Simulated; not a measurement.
# MgZrC: a trial structure relaxed, part 3 of 3

The task: take a trial cell of MgZrC to zero force and stress.

DFT PBE, scalar-relativistic, plane waves, PAW. Earlier steps stand in the parts before.

## Step 5: Final relaxation

The end of the coarse run is made exact in the group found at a tolerance of 0.06 Å and reduced to its primitive cell.

Contents of input.yaml:

```yaml
crystal:
  lattice:
    - [3.6504034168, 0.0, 0.0]
    - [-1.8252017084, 3.161342093, 0.0]
    - [0.0, 0.0, 3.627865372]
  atoms:
    - { symbol: Mg, position: [0.6666666667, 0.3333333333, 0.5] }
    - { symbol: Zr, position: [0.0, 0.0, 0.0] }
    - { symbol: C, position: [0.3333333333, 0.6666666667, 0.5] }
basis:
  ecutwfc: 420
kpoints:
  mp_grid: { grid: [12, 12, 12] }
hamiltonian:
  xc: pbe
scf:
  occupations: { method: gaussian, width: 0.1 }
output:
  forces: true
  stress: true
  eigenvalues: true
  write_density: true
  write_potential: true
  elf: true
  volumetric_format: npy
relax:
  adjacent_minimum: "off"
  f_tol: 0.01
  max_steps: 80
  cell: { stress_tol: 0.05 }
```

The run is started by

```
> dft run input.yaml --threads 1 --pin off --max-ram 2560MiB --backend cpu --events-out ev --progress --plain --runs-dir out
```

Standard output:

```text
Warning: RAYON_NUM_THREADS=1 ignored (pool sized by the plan → 1); use --threads N
Engine: dft, aarch64-unknown-linux-gnu
Pseudopotentials: kind: paw
Pseudopotential: Mg, paw, valence charge 10, recommended cutoff 420 eV (normal), Mg.paw
Pseudopotential: Zr, paw, valence charge 12, recommended cutoff 420 eV (normal), Zr.paw
Pseudopotential: C, paw, valence charge 4, recommended cutoff 420 eV (normal), C.paw
Functional definition: PBE
  parameter kappa = 0.804
  parameter beta = 0.06672455060314922
  exchange = pbe_x(kappa = kappa, mu = beta*pi^2/3)
  correlation = pbe_c(beta = beta)
Crystal: 3 atoms, lattice volume = 41.866 Å³
Basis set: ecut = 420 eV, 805 PW (Γ), exchange–correlation on 50×50×50 points (8 copies of the dense FFT grid, shifted against one another)
Bands: 17, of which v1, the nominal top of the filled ones, is band 13 counted from 1 (12 counted from 0)
Symmetry: 12 space group operations
Space group: P-6m2 (ITA 187), of the structure as read, at distance tolerance 3.5e-5 Å
k-points: 133 of 1728 (time reversal used)
Non-local potential: Mg, projectors of the file, l = 0: 3, l = 1: 2, l = 2: 1
Non-local potential: Zr, projectors of the file, l = 0: 3, l = 1: 2, l = 2: 2, l = 3: 2
Non-local potential: C, projectors of the file, l = 0: 2, l = 1: 2, l = 2: 1
PAW form: soft (Blöchl's): semilocal exchange-correlation on the pseudo side does not see the compensation charge
PAW one-centre angular grid: Mg, 110 points (default); XC on 64 Gauss nodes
PAW one-centre angular grid: Zr, 590 points (default); XC on 64 Gauss nodes
PAW one-centre angular grid: C, 110 points (default); XC on 64 Gauss nodes
Initial density: superposition of atomic densities (neutral atoms: chi_scale 0, normalization atom), corrected by the library's trained network
Initial wavefunctions: pseudopotential atomic-orbital guess
Functional: x = pbe(κ = 0.804, μ = 0.2195149727645171), c = pbe(β = 0.06672455060314922)
SCF iter   1: F=—  HF=-6357.629441 eV  |F-HF|=—  |Δ(HF+E_count)|=         —  Δρ=4.24e-3  dr2=6.35e-3  ethr=1.77e-3  ⟨swp⟩=5.0  Hψ=9784  notcnv=0
preconditioner: auto → none  [metal: Δε(μ)=0.011 eV  Ē_g=6.632 eV  σ=0.100 eV  W_gap=0.06  n_scr=8 (ndim 8)  ℏωp=18.1 eV  f_vac=0.000  D(μ)=0.15/eV (n_scr^D=0)  sad-step TF]
SCF iter   2: F=—  HF=-6357.629092 eV  |F-HF|=—  |Δ(HF+E_count)|=   3.48e-4  Δρ=2.60e-3  dr2=2.78e-3  ethr=2.44e-5  ⟨swp⟩=2.0  Hψ=4122  notcnv=0
SCF iter   3: F=—  HF=-6357.628788 eV  |F-HF|=—  |Δ(HF+E_count)|=   3.05e-4  Δρ=7.43e-4  dr2=8.81e-5  ethr=1.07e-5  ⟨swp⟩=2.0  Hψ=3726  notcnv=0
SCF iter   4: F=—  HF=-6357.628691 eV  |F-HF|=—  |Δ(HF+E_count)|=   9.64e-5  Δρ=2.19e-4  dr2=8.31e-6  ethr=3.39e-7  ⟨swp⟩=2.0  Hψ=3993  notcnv=0
SCF iter   5: F=—  HF=-6357.628667 eV  |F-HF|=—  |Δ(HF+E_count)|=   2.44e-5  Δρ=7.50e-5  dr2=1.50e-6  ethr=3.20e-8  ⟨swp⟩=2.0  Hψ=3992  notcnv=0
SCF iter   6: F=—  HF=-6357.628666 eV  |F-HF|=—  |Δ(HF+E_count)|=   9.33e-7  Δρ=2.60e-5  dr2=9.69e-8  ethr=3.85e-10  ⟨swp⟩=6.0  Hψ=14767  notcnv=0
SCF iter   7: F=-6357.628666 eV  HF=-6357.628666 eV  |F-HF|=2.73e-12  |Δ(HF+E_count)|=   1.25e-7  Δρ=1.14e-6  dr2=3.08e-10  ethr=3.73e-10  ⟨swp⟩=7.7  Hψ=13087  notcnv=0
SCF 1 converged in 7 iterations: F = -6357.628666 eV  dr2 = 3.08e-10
relax step   1: F+E_penalty+E_count = -6357.62866586 eV  Δ(F+E_penalty+E_count) = +0.000e0 eV  max|allowed force component| = 1.727e-16 eV/Å  Δτ_max = 0.0000 Å  P = +0.036 GPa  Ω = 41.866 Å³  (7 SCF iters, dr2 threshold 1.00e-7 eV, accepted)
Crystal: 3 atoms, lattice volume = 41.924 Å³
Initial density: handed on by an earlier stage of this run
Initial wavefunctions: those handed on with the density
iter 1 solved again at ethr=5.22e-8 eV; its pass at ethr=3.10e-3 eV (dr2=1.36e-5 eV) is discarded
SCF iter   1: F=—  HF=-6357.628658 eV  |F-HF|=—  |Δ(HF+E_count)|=         —  Δρ=1.64e-4  dr2=1.53e-5  ethr=5.22e-8  ⟨swp⟩=2.9  Hψ=13034  notcnv=0
preconditioner: auto → none  [metal: Δε(μ)=0.006 eV  Ē_g=6.621 eV  σ=0.100 eV  W_gap=0.03  n_scr=8 (ndim 8)  ℏωp=18.1 eV  f_vac=0.000  D(μ)=0.15/eV (n_scr^D=0)]
SCF iter   2: F=—  HF=-6357.628634 eV  |F-HF|=—  |Δ(HF+E_count)|=   2.44e-5  Δρ=5.37e-5  dr2=9.73e-7  ethr=5.22e-8  ⟨swp⟩=2.0  Hψ=2788  notcnv=0
iter 3 did not close the SCF: its close was put off for the readings that it lacked (scf_convergence_deferred on its scf_iter line)
SCF iter   3: F=-6357.628634 eV  HF=-6357.628634 eV  |F-HF|=6.37e-9  |Δ(HF+E_count)|=   1.79e-7  Δρ=1.29e-5  dr2=2.14e-8  ethr=3.74e-9  ⟨swp⟩=2.0  Hψ=2837  notcnv=0
iter 4 did not close the SCF: its close was put off for the readings that it lacked (scf_convergence_deferred on its scf_iter line)
SCF iter   4: F=-6357.628634 eV  HF=-6357.628634 eV  |F-HF|=9.28e-11  |Δ(HF+E_count)|=   9.34e-9  Δρ=2.09e-6  dr2=6.01e-10  ethr=8.23e-11  ⟨swp⟩=2.3  Hψ=3457  notcnv=0
iter 5 did not close the SCF: its close was put off for the readings that it lacked (scf_convergence_deferred on its scf_iter line)
SCF iter   5: F=-6357.628634 eV  HF=-6357.628634 eV  |F-HF|=1.82e-11  |Δ(HF+E_count)|=  2.93e-10  Δρ=4.52e-7  dr2=4.34e-11  ethr=2.31e-12  ⟨swp⟩=2.0  Hψ=3994  notcnv=0
SCF iter   6: F=-6357.628634 eV  HF=-6357.628634 eV  |F-HF|=3.64e-12  |Δ(HF+E_count)|=  2.73e-11  Δρ=7.67e-8  dr2=1.39e-12  ethr=1.00e-12  ⟨swp⟩=4.5  Hψ=9861  notcnv=0
SCF 2 converged in 6 iterations: F = -6357.628634 eV  dr2 = 1.39e-12
relax step   2: F+E_penalty+E_count = -6357.62863354 eV  Δ(F+E_penalty+E_count) = +3.232e-5 eV  max|allowed force component| = 2.467e-16 eV/Å  Δτ_max = 0.0000 Å  P = -0.092 GPa  Ω = 41.924 Å³  energy of the carried Pulay correction = -4.702e-5 eV  (6 SCF iters, dr2 threshold 1.02e-7 eV, accepted)
Crystal: 3 atoms, lattice volume = 41.894 Å³
iter 1 solved again at ethr=4.68e-9 eV; its pass at ethr=3.10e-3 eV (dr2=1.22e-6 eV) is discarded
SCF iter   1: F=—  HF=-6357.628697 eV  |F-HF|=—  |Δ(HF+E_count)|=         —  Δρ=5.39e-5  dr2=1.41e-6  ethr=4.68e-9  ⟨swp⟩=3.0  Hψ=13281  notcnv=0
preconditioner: auto → none  [metal: Δε(μ)=0.011 eV  Ē_g=6.623 eV  σ=0.100 eV  W_gap=0.06  n_scr=8 (ndim 8)  ℏωp=18.1 eV  f_vac=0.000  D(μ)=0.15/eV (n_scr^D=0)]
SCF iter   2: F=—  HF=-6357.628676 eV  |F-HF|=—  |Δ(HF+E_count)|=   2.10e-5  Δρ=2.04e-5  dr2=1.21e-7  ethr=4.68e-9  ⟨swp⟩=2.1  Hψ=2901  notcnv=0
iter 3 did not close the SCF: its close was put off for the readings that it lacked (scf_convergence_deferred on its scf_iter line)
SCF iter   3: F=-6357.628676 eV  HF=-6357.628676 eV  |F-HF|=6.96e-10  |Δ(HF+E_count)|=   2.52e-8  Δρ=4.51e-6  dr2=2.66e-9  ethr=4.64e-10  ⟨swp⟩=2.1  Hψ=2857  notcnv=0
iter 4 did not close the SCF: its close was put off for the readings that it lacked (scf_convergence_deferred on its scf_iter line)
SCF iter   4: F=-6357.628676 eV  HF=-6357.628676 eV  |F-HF|=5.18e-11  |Δ(HF+E_count)|=  9.67e-10  Δρ=8.60e-7  dr2=1.10e-10  ethr=1.02e-11  ⟨swp⟩=2.0  Hψ=3923  notcnv=0
iter 5 did not close the SCF: its close was put off for the readings that it lacked (scf_convergence_deferred on its scf_iter line)
SCF iter   5: F=-6357.628676 eV  HF=-6357.628676 eV  |F-HF|=0.00e0  |Δ(HF+E_count)|=  7.37e-11  Δρ=1.58e-7  dr2=6.29e-12  ethr=1.00e-12  ⟨swp⟩=2.0  Hψ=2794  notcnv=0
SCF iter   6: F=-6357.628676 eV  HF=-6357.628676 eV  |F-HF|=9.09e-13  |Δ(HF+E_count)|=  3.64e-12  Δρ=2.54e-8  dr2=1.49e-13  ethr=1.00e-12  ⟨swp⟩=4.1  Hψ=9498  notcnv=0
SCF 3 converged in 6 iterations: F = -6357.628676 eV  dr2 = 1.49e-13
relax step   3: F+E_penalty+E_count = -6357.62867592 eV  Δ(F+E_penalty+E_count) = -4.238e-5 eV  max|allowed force component| = 5.366e-16 eV/Å  Δτ_max = 0.0000 Å  P = -0.018 GPa  Ω = 41.894 Å³  energy of the carried Pulay correction = -2.249e-5 eV  (6 SCF iters, accepted)
Initial wavefunctions: pseudopotential atomic-orbital guess (no wavefunctions were taken with the density)
iter 1 solved again at ethr=5.65e-8 eV; its pass at ethr=3.10e-3 eV (dr2=1.47e-5 eV) is discarded
SCF iter   1: F=—  HF=-6357.628716 eV  |F-HF|=—  |Δ(HF+E_count)|=         —  Δρ=4.06e-6  dr2=1.88e-9  ethr=5.65e-8  ⟨swp⟩=3.5  Hψ=17052  notcnv=0
eigensolver tolerance schedule: the retry pair's looser diagonalisation over-reported the residual by 7799.53 of it (diagonalisation noise at 0.17 of the residual, at the tolerance the schedule requests for it); recorded, not acted on — ethr = c·dr2/N_el stays at c = 1.0e-1
preconditioner: auto → none  [metal: Δε(μ)=0.011 eV  Ē_g=6.624 eV  σ=0.100 eV  W_gap=0.06  n_scr=8 (ndim 8)  ℏωp=18.1 eV  f_vac=0.000  D(μ)=0.15/eV (n_scr^D=0)]
SCF iter   2: F=—  HF=-6357.628695 eV  |F-HF|=—  |Δ(HF+E_count)|=   2.12e-5  Δρ=2.14e-6  dr2=5.61e-10  ethr=7.24e-12  ⟨swp⟩=3.0  Hψ=5388  notcnv=0
SCF iter   3: F=—  HF=-6357.628695 eV  |F-HF|=—  |Δ(HF+E_count)|=  3.37e-10  Δρ=1.45e-6  dr2=1.95e-10  ethr=2.16e-12  ⟨swp⟩=2.9  Hψ=4038  notcnv=0
iter 4 did not close the SCF: its close was put off for the readings that it lacked (scf_convergence_deferred on its scf_iter line)
SCF iter   4: F=-6357.628695 eV  HF=-6357.628695 eV  |F-HF|=6.37e-12  |Δ(HF+E_count)|=  5.13e-10  Δρ=1.56e-7  dr2=3.86e-12  ethr=1.00e-12  ⟨swp⟩=2.0  Hψ=3988  notcnv=0
iter 5 did not close the SCF: its close was put off for the readings that it lacked (scf_convergence_deferred on its scf_iter line)
SCF iter   5: F=-6357.628695 eV  HF=-6357.628695 eV  |F-HF|=2.73e-12  |Δ(HF+E_count)|=  8.19e-12  Δρ=1.08e-7  dr2=1.97e-12  ethr=1.00e-12  ⟨swp⟩=1.0  Hψ=2261  notcnv=0
iter 6 did not close the SCF: its close was put off for the readings that it lacked (scf_convergence_deferred on its scf_iter line)
SCF iter   6: F=-6357.628695 eV  HF=-6357.628695 eV  |F-HF|=9.09e-13  |Δ(HF+E_count)|=  1.82e-12  Δρ=5.39e-8  dr2=4.31e-13  ethr=1.00e-12  ⟨swp⟩=1.0  Hψ=2261  notcnv=0
iter 7 did not close the SCF: its close was put off for the readings that it lacked (scf_convergence_deferred on its scf_iter line)
SCF iter   7: F=-6357.628695 eV  HF=-6357.628695 eV  |F-HF|=0.00e0  |Δ(HF+E_count)|=  9.09e-13  Δρ=1.19e-8  dr2=2.08e-14  ethr=1.00e-12  ⟨swp⟩=1.0  Hψ=2261  notcnv=0
SCF iter   8: F=-6357.628695 eV  HF=-6357.628695 eV  |F-HF|=0.00e0  |Δ(HF+E_count)|=    0.00e0  Δρ=3.89e-9  dr2=2.39e-15  ethr=1.00e-12  ⟨swp⟩=3.0  Hψ=7496  notcnv=0
SCF 4 converged in 8 iterations: F = -6357.628695 eV  dr2 = 2.39e-15
relax step   4: F+E_penalty+E_count = -6357.62869495 eV  Δ(F+E_penalty+E_count) = -1.903e-5 eV  max|allowed force component| = 5.304e-16 eV/Å  Δτ_max = 0.0000 Å  P = -0.017 GPa  Ω = 41.894 Å³  stress off target by 2.32e-2 GPa  SCF on the basis re-selected at this cell (its energy is not comparable with the rows above)  (8 SCF iters)
basis re-selected at this cell: Δ(F+E_penalty+E_count) = -1.903e-5 eV, ΔP = +0.001 GPa vs the last step (what re-selecting the basis moved, of the pressure what is left beyond the Pulay correction that the steps carried, after the strain that the cell walked since its last selection, with what the two solves' SCF thresholds leave and, on support functions, any second-order correction that the steps lacked; it is no measure of the basis error at this ecutwfc). This SCF's stress stands 2.32e-2 GPa from its target on what of the cell is left free (relax.cell.stress_tol is 5.00e-2 GPa) and its largest allowed force component is 5.30e-16 eV/Å (relax.f_tol is 1.00e-2 eV/Å): within both
SCF converged after 8 iterations
Free energy (F): -6357.628695 eV
Harris-Foulkes:  -6357.628695 eV  (|F-HF|=0.00e0)
Internal energy: -6357.627953 eV  (E = F + TS)
E sigma→0 (E₀):  -6357.628324 eV
Entropy (-TS):   -0.000742 eV (-0.247 meV/atom)
Fermi energy:    13.254815 eV
--- Per-component energies (eV) ---
  E_band       = -367.148668
  E_kinetic    = 494.609513
  E_local      = -2092.392045  (includes V_loc(G=0)·N_el)
  E_nonlocal   = 201.217992
  E_hartree    = 713.729388
  E_xc         = -239.422747
  E_vxc        = -288.946981  (∫ρ·V_xc dr)
  E_paw        = -3342.521719  (= ΣΔE_a)
  E_vpaw       = -109.095946  (= ΣTr[D̂ρ^β])
  E_aug_tail   = 0.000024  (compensation charges beyond the density's cutoff)
  E_ewald      = -2092.848358
  E_smearing   = -0.000742  (= −TS)
  E_closure    = -0.000000  (closes the sum)
  Σ components = -6357.628695   (vs F -6357.628695, Δ=0.00e0)
--- Forces (eV/Å), atoms counted from 1 ---
  atom   1  Mg     0.00000000    -0.00000000     0.00000000
  atom   2  Zr     0.00000000     0.00000000     0.00000000
  atom   3  C      0.00000000     0.00000000    -0.00000000
  max |Σ_I F_I| component: 6.48e-16 eV/Å
--- Stress (GPa, compression-positive) ---
       -0.023178      -0.000000       0.000000
       -0.000000      -0.023178      -0.000000
        0.000000      -0.000000      -0.005095
  P = ⅓ Tr σ = -0.0172 GPa (-0.172 kbar)
--- Band table (eV; the first three rows and the last of 133) ---
  k-point 0: bands = ["-61.6674", "-36.4072", "-28.4428", "-28.4204", "-28.4204", "-14.4895", "-14.2873", "-14.2873", "1.3301", "10.5820", "10.5820", "10.8244", "11.8800", "13.6206", "14.9656", "14.9656", "15.1159"]
  k-point 1: bands = ["-61.6674", "-36.4066", "-28.4429", "-28.4203", "-28.4203", "-14.5031", "-14.2863", "-14.2863", "1.3938", "10.4168", "10.6117", "10.6117", "12.1545", "13.8462", "14.4863", "14.4863", "15.4652"]
  k-point 2: bands = ["-61.6674", "-36.4049", "-28.4430", "-28.4202", "-28.4202", "-14.5400", "-14.2836", "-14.2836", "1.5748", "9.6606", "10.6933", "10.6933", "12.6579", "13.9572", "13.9572", "14.3856", "15.5995"]
  k-point 132: bands = ["-61.6668", "-36.3761", "-28.4469", "-28.4271", "-28.4268", "-14.6250", "-14.4254", "-14.4209", "2.9974", "7.9937", "9.7934", "9.8526", "11.8618", "15.0461", "15.8296", "16.7769", "16.9795"]
--- Relaxed structure (3 steps of the walk, 3 accepted, 1 SCFs on fresh bases) ---
  F+E_penalty+E_count = -6357.62869495 eV   max|allowed force component| = 5.304e-16 eV/Å   (the final SCF, on the basis selected at the relaxed cell)
  cell:  # Å, volume = 41.8938 Å³
    - [3.6495673374473756, -1.0798387374126e-33, 0.0]
    - [-1.8247836687236878, 3.160618027051362, 5.1955815510807823e-20]
    - [2.6829291967981394e-34, 5.962300137740035e-20, 3.631918506810209]
  atoms:
    - { symbol: Mg, position: [0.6666666666666666, 0.3333333333333333, 0.5] }
    - { symbol: Zr, position: [-1.7753300114510913e-34, -2.436851043294028e-34, 5.824838897646072e-35] }
    - { symbol: C, position: [0.3333333333333333, 0.6666666666666666, 0.5] }
```

Run time: 46 s. Hardware: 1 thread of Arm Neoverse V1, shared host; peak memory 0.41 GiB.

Relaxation path:

| step | energy from step 1 (eV/cell) | largest force component (eV/Å) | pressure (GPa) | volume (Å³) |
| --- | --- | --- | --- | --- |
| 1 | 0.0000 | 0.0000 | 0.04 | 41.87 |
| 2 | 0.0000 | 0.0000 | -0.09 | 41.92 |
| 3 | 0.0000 | 0.0000 | -0.02 | 41.89 |
| 4 | 0.0000 | 0.0000 | -0.02 | 41.89 |

Step 1 is the start. Step 4 repeats the geometry before it on a plane-wave basis chosen anew for that cell, so its energy need not be comparable with the rows above.

|  | before | after | change |
| --- | --- | --- | --- |
| a (Å) | 3.650 | 3.650 | 0.0 % |
| b (Å) | 3.650 | 3.650 | 0.0 % |
| c (Å) | 3.628 | 3.632 | +0.1 % |
| volume (Å³/atom) | 13.96 | 13.96 | +0.1 % |
| shortest distance (Å) | 2.108 | 2.107 | 0.0 % |
| space group (0.01 Å) | P-6m2 | P-6m2 | same |

The run keeps the 12 symmetry operations of the start, so it could not have lowered the symmetry.

Density in a lattice plane of the grid's cell (edges 3.65 and 3.65 Å, at 0.500 of the third edge), which holds Mg and C.

Ten even steps from ' ' (0.13 e/Å³) to '@' (25.55 e/Å³):
```
                                                
                                                
                                                
                                                
                                                
                                                
                                                
                                                
                                                
                                  ......        
                              ..------::..      
                            ::==**##++--..      
                          ::==%%@@@@**::        
                        ..--**@@@@##==..        
                        ..--++**++--..          
                        ....::::..              
                                                
                                                
                                                
                                                
```
Columns run along the first of these edges and rows up along the second, over one cell in 24 and 20 even steps from the bottom left corner. Atoms in the plane (fractional): Mg at (0.67, 0.33), C at (0.33, 0.67).

ELF in the same plane.

Ten even steps from ' ' (0.06) to '@' (0.82):
```
::----==++**##%%%%%%@@@@@@%%%%%%%%##**++==----::
----==++##%%@@@@@@@@@@@@@@@@@@@@%%##**++==------
--==**##%%@@@@@@@@@@@@@@@@@@@@@@@@%%**++==------
==**##%%@@@@@@@@%%####%%@@@@@@@@%%##**==----::--
++##%%@@@@@@%%**==--==**%%@@@@@@%%##++--::::::--
**##@@@@@@%%++::    --**%%@@@@@@##++--......::--
**%%@@@@@@##--..  ..++##@@@@@@##==::..      ..--
++%%@@@@%%**--::::++##@@@@%%**--..            ::
++%%@@@@%%##**++**%%@@@@%%++::............    ..
++%%@@@@@@%%%%%%@@@@@@##++::....::------::..  ..
++%%@@@@@@@@@@@@@@@@##==::..::--========--..  ..
++%%@@@@@@@@@@@@%%##==....::==--------==--..  ..
**%%%%@@@@@@@@%%**==..  ::--==::::::--==--..  ::
**####%%%%%%##**==..  ..--==--::::--====..  ..--
++**********++--..    ::--==------==--::    ..--
====++++====--::      ::--========--::      ::--
------------::..      ..::------::..      ..::--
--------::::::....                    ..::::::--
::::::----------::::....    ....::::----------::
::::----====++++****++++++++++++**++++====----::
```
Columns run along the first of these edges and rows up along the second, over one cell in 24 and 20 even steps from the bottom left corner. Atoms in the plane (fractional): Mg at (0.67, 0.33), C at (0.33, 0.67).

Both are smooth fields of the valence electrons: close to the nuclei they are not physical.

Outside the cores ELF peaks at 0.87 between the atoms, 1.8 Å from Mg; 0.83 in the shell around C, 0.8 Å from C.

## Step 6: Changing settings: xc r2scan, mixing.algorithm msr1, mixing.beta 0.5, ecutwfc left out

Contents of input.yaml:

```yaml
crystal:
  lattice:
    - [3.6495673374, 0.0, 0.0]
    - [-1.8247836687, 3.1606180271, 0.0]
    - [0.0, 0.0, 3.6319185068]
  atoms:
    - { symbol: Mg, position: [0.6666666667, 0.3333333333, 0.5] }
    - { symbol: Zr, position: [0.0, 0.0, 0.0] }
    - { symbol: C, position: [0.3333333333, 0.6666666667, 0.5] }
kpoints:
  mp_grid: { grid: [12, 12, 12] }
hamiltonian:
  xc: r2scan
scf:
  occupations: { method: gaussian, width: 0.1 }
  mixing: { algorithm: msr1, beta: 0.5 }
output:
  forces: true
  eigenvalues: true
  stress: true
```

The run is started by

```
> dft run input.yaml --threads 1 --pin off --max-ram 2560MiB --backend cpu --events-out ev --progress --plain --runs-dir out
```

Standard output, shortened:

```text
Warning: RAYON_NUM_THREADS=1 ignored (pool sized by the plan → 1); use --threads N
[...]
[... 1 set-up line as earlier in the session ...]
Pseudopotential: Mg, paw, valence charge 10, recommended cutoff 500 eV (meta_gga), Mg.paw
Pseudopotential: Zr, paw, valence charge 12, recommended cutoff 500 eV (meta_gga), Zr.paw
Pseudopotential: C, paw, valence charge 4, recommended cutoff 500 eV (meta_gga), C.paw
Functional definition: r2SCAN
[...]
Crystal: 3 atoms, lattice volume = 41.894 Å³
[...]
  atom   3  C      0.00000000    -0.00000000    -0.00000000
[...]
--- Stress (GPa, compression-positive) ---
       -2.271734       0.000000      -0.000000
        0.000000      -2.271734       0.000000
       -0.000000       0.000000      -0.581205
  P = ⅓ Tr σ = -1.7082 GPa (-17.082 kbar)
--- Band table (eV; the first three rows and the last of 133) ---
  k-point 0: bands = ["-64.6011", "-38.1567", "-29.7407", "-29.7122", "-29.7122", "-15.5423", "-15.3322", "-15.3322", "0.6070", "10.4631", "10.4631", "10.7303", "11.8132", "13.8151", "15.2177", "15.2177", "15.2990"]
[...]
```

Wall time 20 s (1 thread of Arm Neoverse V1, shared host); peak memory 0.5 GiB.

```
    run     ending   energy change  pressure (GPa)  gap (eV)  force (eV/Å)  cycles  time
 step 5  converged               -             0.0      0.00          0.00       -  46 s
variant  converged  not comparable            -1.7      0.00          0.00       8  20 s
```

Total energies don't compare across a change of functional; the pressure goes from 0.0 to -1.7 GPa. The cutoff changed too.

## Step 7: Outcome

This closing draws on all 3 parts. Changes of volume or cell count from the first structure of part 1.

```
                              quantity                                                                       value
symmetry at the end (tolerance 0.05 Å)                                                 space group P-6m2 (No. 187)
                     conventional cell  a = 3.650 Å, b = 3.650 Å, c = 3.632 Å, α = 90.00°, β = 90.00°, γ = 120.00°
                                volume                                                               13.96 Å³/atom
              energy over the elements                                                               +0.32 eV/atom
                       gap on the mesh                                                                none (metal)
```

What this shows: The space group P-6m2 (No. 187) is kept, and the volume per atom shrinks by 10.7 % from the first guess. The formation energy is positive, so the separate elements lie lower. No finished test with a distortion of lower symmetry is shown, so the end may be a saddle point. Other magnetic orders were not searched.
